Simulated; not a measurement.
**MgSc and its elements: formation energy from the elements in Python**

Is MgSc stable against its elements? Wanted for MgSc and its elements: a formation energy from the elements.

All numbers are computed with an electronic-structure code through its Python package. Level of theory: DFT r2SCAN, plane waves, PAW.

### Step 1. Starting point

MgSc Pm-3m: Symmetry: Pm-3m, No. 221, cubic system. Conventional cell: a = 3.596 Å, b = 3.596 Å, c = 3.596 Å, α = 90.00°, β = 90.00°, γ = 90.00°. Mg (site symmetry m-3m) is surrounded by 8 Sc at 3.11 Å. Around Sc (site symmetry m-3m) lie 8 Mg at 3.11 Å.

Mg P6_3/mmc: The structure is hexagonal, space group P6_3/mmc (No. 194). The conventional cell has a = 3.209 Å, b = 3.209 Å, c = 5.210 Å, α = 90.00°, β = 90.00°, γ = 120.00°. Mg (site symmetry -6m2) is surrounded by 12 Mg at 3.20 to 3.21 Å.

Sc P6_3/mmc: Symmetry: P6_3/mmc, No. 194, hexagonal system. Conventional cell: a = 3.309 Å, b = 3.309 Å, c = 5.273 Å, α = 90.00°, β = 90.00°, γ = 120.00°. Sc (site symmetry -6m2) has 12 Sc at 3.26 to 3.31 Å as nearest neighbours.

mgsc_mgsc.cif, read by the script:

```cif
data_MgSc
_cell_length_a 3.596451
_cell_length_b 3.596451
_cell_length_c 3.596451
_cell_angle_alpha 90.00000
_cell_angle_beta 90.00000
_cell_angle_gamma 90.00000
_symmetry_space_group_name_H-M 'P 1'
_symmetry_Int_Tables_number 1
loop_
_symmetry_equiv_pos_as_xyz
'x, y, z'
loop_
_atom_site_label
_atom_site_type_symbol
_atom_site_fract_x
_atom_site_fract_y
_atom_site_fract_z
Mg1 Mg    0.000000    0.000000    0.000000
Sc2 Sc    0.500000    0.500000    0.500000
```

The script reads mgsc_mg.xyz:

```xyz
2
Lattice="3.2093 0.0 0.0 -1.60465 2.77933533 0.0 0.0 0.0 5.2103" Properties=species:S:1:pos:R:3 pbc="T T T"
Mg   -0.00000000    1.85289022    1.30257500
Mg    1.60465000    0.92644511    3.90772500
```

mgsc_sc.cif, read by the script:

```cif
data_Sc
_cell_length_a 3.309000
_cell_length_b 3.309000
_cell_length_c 5.273300
_cell_angle_alpha 90.00000
_cell_angle_beta 90.00000
_cell_angle_gamma 120.00000
_symmetry_space_group_name_H-M 'P 1'
_symmetry_Int_Tables_number 1
loop_
_symmetry_equiv_pos_as_xyz
'x, y, z'
loop_
_atom_site_label
_atom_site_type_symbol
_atom_site_fract_x
_atom_site_fract_y
_atom_site_fract_z
Sc1 Sc    0.333333    0.666667    0.250000
Sc2 Sc    0.666667    0.333333    0.750000
```

### Step 2. Script

Input file mgsc.py:

```python
"""Is MgSc bound against its elements, after relaxing cells and atoms."""

from collections import Counter
import logging
import sys
import warnings

import dft
from ase.io import read
import numpy as np

logging.basicConfig(stream=sys.stdout, format="[%(levelname)s] %(message)s")
logger = logging.getLogger("calc")
logger.setLevel(logging.INFO)


def ground_state(name, crystal):
    calc = (
        crystal.calculation()
        .functional("r2scan")
        .scf(extra_bands=6, lower_state_search="off")
        .basis(600)  # a bare number is in eV
        .kpoints(spacing=0.26)
        .occupations("cold", width=0.05)  # fractional filling near the Fermi level
        .stress()  # positive in compression
    )
    calc = calc.relax(force_tolerance=0.03, max_steps=60, cell=True)
    return calc.run(threads=1)


def counts(outcome):
    return Counter(site.symbol for site in outcome.lattice.sites)

def formation_energy(outcome, mu):
    n = counts(outcome)
    return (outcome.report["energy_sigma0_ev"] - sum(k * mu[element] for element, k in n.items())) / sum(n.values())


def volume_per_atom(outcome):
    return abs(np.linalg.det(outcome.lattice.cell_ang)) / len(outcome.lattice.sites)

warnings.simplefilter("ignore", dft.DeckWarning)

phases = {}
atoms = read("mgsc_mgsc.cif")
mgsc = dft.Crystal.from_ase(atoms)
phases["MgSc"] = mgsc
mg = dft.Crystal.from_extxyz("mgsc_mg.xyz")
phases["Mg"] = mg
atoms = read("mgsc_sc.cif")
sc = dft.Crystal.from_ase(atoms)
phases["Sc"] = sc

done = {}
for name, crystal in phases.items():
    done[name] = ground_state(name, crystal)
    logger.info(f"{name}: {done[name].report['energy_sigma0_ev']:.4f} eV, {len(done[name].lattice.sites)} atoms")

# energy of one atom in its reference phase
references = {"Mg": "Mg", "Sc": "Sc"}
mu = {element: done[name].report["energy_sigma0_ev"] / len(done[name].lattice.sites) for element, name in references.items()}

target = done["MgSc"]
heat = formation_energy(target, mu)
for element, value in mu.items():
    logger.info(f"mu({element}) = {value:.4f} eV from {references[element]}, {volume_per_atom(done[references[element]]):.2f} A^3/atom")
logger.info(f"formation energy of MgSc: {heat:.4f} eV/atom = {96.4853 * heat:.1f} kJ/mol of atoms")
```

### Step 3. The calls as engine input

The package turns the script's settings into the engine's input (first run):

```yaml
crystal:
  lattice:
    - [3.596451, 0.0, 0.0]
    - [0.0, 3.596451, 0.0]
    - [0.0, 0.0, 3.596451]
  atoms:
    - { symbol: Mg, position: [0.0, 0.0, 0.0] }
    - { symbol: Sc, position: [0.5, 0.5, 0.5] }
basis:
  ecutwfc: 600.0
kpoints:
  mp_grid:
    kspacing: 0.26
hamiltonian:
  xc: r2scan
scf:
  n_extra_bands: 6
  lower_state_search: "off"
  occupations:
    method: cold
    width: 0.05
relax:
  f_tol: 0.03
  max_steps: 60
  cell: {}
output:
  stress: true
```

### Step 4. Running it

Command:

```console
$ python mgsc.py
```

**Question.** Is MgSc bound against its elements at this level, and by how much?

As calculated:

| quantity | value |
| --- | --- |
| formation energy | -0.0598 eV/atom |
| runs compared | 3 |
| energy of MgSc (run 1) from the elements | -60 meV/atom |

In words: The formation energy is negative: it is stable against its elements at zero temperature, which says nothing yet of competing compounds. The formation energy is -0.060 eV an atom (-5.8 kJ per mole of atoms), so MgSc lies below the reference phases. In run 1, the volume shrank by 0.4 % over 1 move, and the space group stayed Pm-3m. A measured lattice constant a of Mg is 3.209 Å (300 K; powder; quoted in “Thermoelastic equation of state and melting of Mg metal at high pressure and high temperature”, 2019, arxiv:1909.00645); the calculated 3.174 Å misses it by -1.1 %. A measured lattice constant c of Mg is 5.211 Å (300 K; powder; quoted in “Thermoelastic equation of state and melting of Mg metal at high pressure and high temperature”, 2019, arxiv:1909.00645); the calculated 5.176 Å misses it by -0.7 %. 2 values of this kind are on record (5.211 to 5.213 Å); this one was drawn at random, those with a stated uncertainty first. That is the cell relaxed with r2SCAN, without thermal expansion or zero-point motion. In run 2, the volume shrank by 2.8 % over 3 moves, and the space group stayed P6_3/mmc. Caveats:
- For the metals among these cells the mesh is coarse, so their volumes and pressures are rough.
- The compound is the structure given, not necessarily its lowest; energies are at zero temperature, with no correction for gases. A semilocal functional's error on such energies is often 0.05 to 0.1 eV an atom, and 0.1 to 0.3 eV against gases such as O2 or F2.

**Sources of the measured values.**

Magnesium, hexagonal close-packed (P6₃/mmc)

Q: What is the spacing of the hexagonal planes?
A: STEM fringes in the Mg layers of a Mg/Co multilayer give c/2 = 0.26 ± 0.01 nm, matching bulk Mg [3]. This agrees with the hexagonal close-packed structure but is too coarse to test a computed c.

Q: How stiff is it?
A: Nanoindentation of a diamond-polished polycrystal gives a Young modulus of 38 ± 2 GPa [2], below the usual 45 GPa or so.

Q: How well does it conduct?
A: At room temperature, a film on glass has a resistivity of 5.69 ± 0.06 μΩ cm, above the usual 4.4 μΩ cm or so, probably because of surface oxide or impurities [1]. Phonons and defects supply all of this, so a static, perfect crystal would show none.

Q: What do core-level spectra show?
A: XPS of an argon-sputtered film puts Mg 2p at 48.7 eV [6], a doubtful value about 1 eV below the usual one. In ball-milled Mg(B₃H₈)₂–MgH₂, a small, broad X-ray absorption peak near 1300 eV is assigned to metallic Mg at the surface [5].

Q: How does its deposition compare with sodium's?
A: In tetrahydrofuran, cyclic voltammetry places Mg deposition 0.57 V above that of Na [4], which is not a difference of standard potentials.

Sources

[1] "The highly tunable Mg-Ni-H switchable mirror system" (2005, arXiv:cond-mat/0503147)
[2] "Enhancing Magnesium Bioactivity for Biomedical Applications: Effects of Laser Texturing and Sandblasting on Surface Properties" (2024, doi:10.3390/ma17204978)
[3] "Investigation of the thermal stability of Mg/Co periodic multilayers for EUV applications" (2011, arXiv:1112.1292)
[4] "Magnesium-Sodium Hybrid Battery With High Voltage, Capacity and Cyclability" (2018, doi:10.3389/fchem.2018.00611)
[5] "Thermal Conversion of Unsolvated Mg(B3H8)2 to BH4– in the Presence of MgH2" (2021, doi:10.1021/acsaem.1c00159)
[6] "Destabilized Passivation Layer on Magnesium-Based Intermetallics as Potential Anode Active Materials for Magnesium Ion Batteries" (2019, doi:10.3389/fchem.2019.00007)

From “Thermoelastic equation of state and melting of Mg metal at high pressure and high temperature”, 2019, arxiv:1909.00645, for a powder of Mg at 300 K: lattice constant a 3.209 ± 0.002 Å; lattice constant c 5.211 ± 0.003 Å.

Time and hardware: 4 timed runs behind this (inputs of 2 atoms) needed 8.5 to 51 s of wall time each, on one thread of Arm Neoverse V1. The hosts were shared, and the program was a development build.
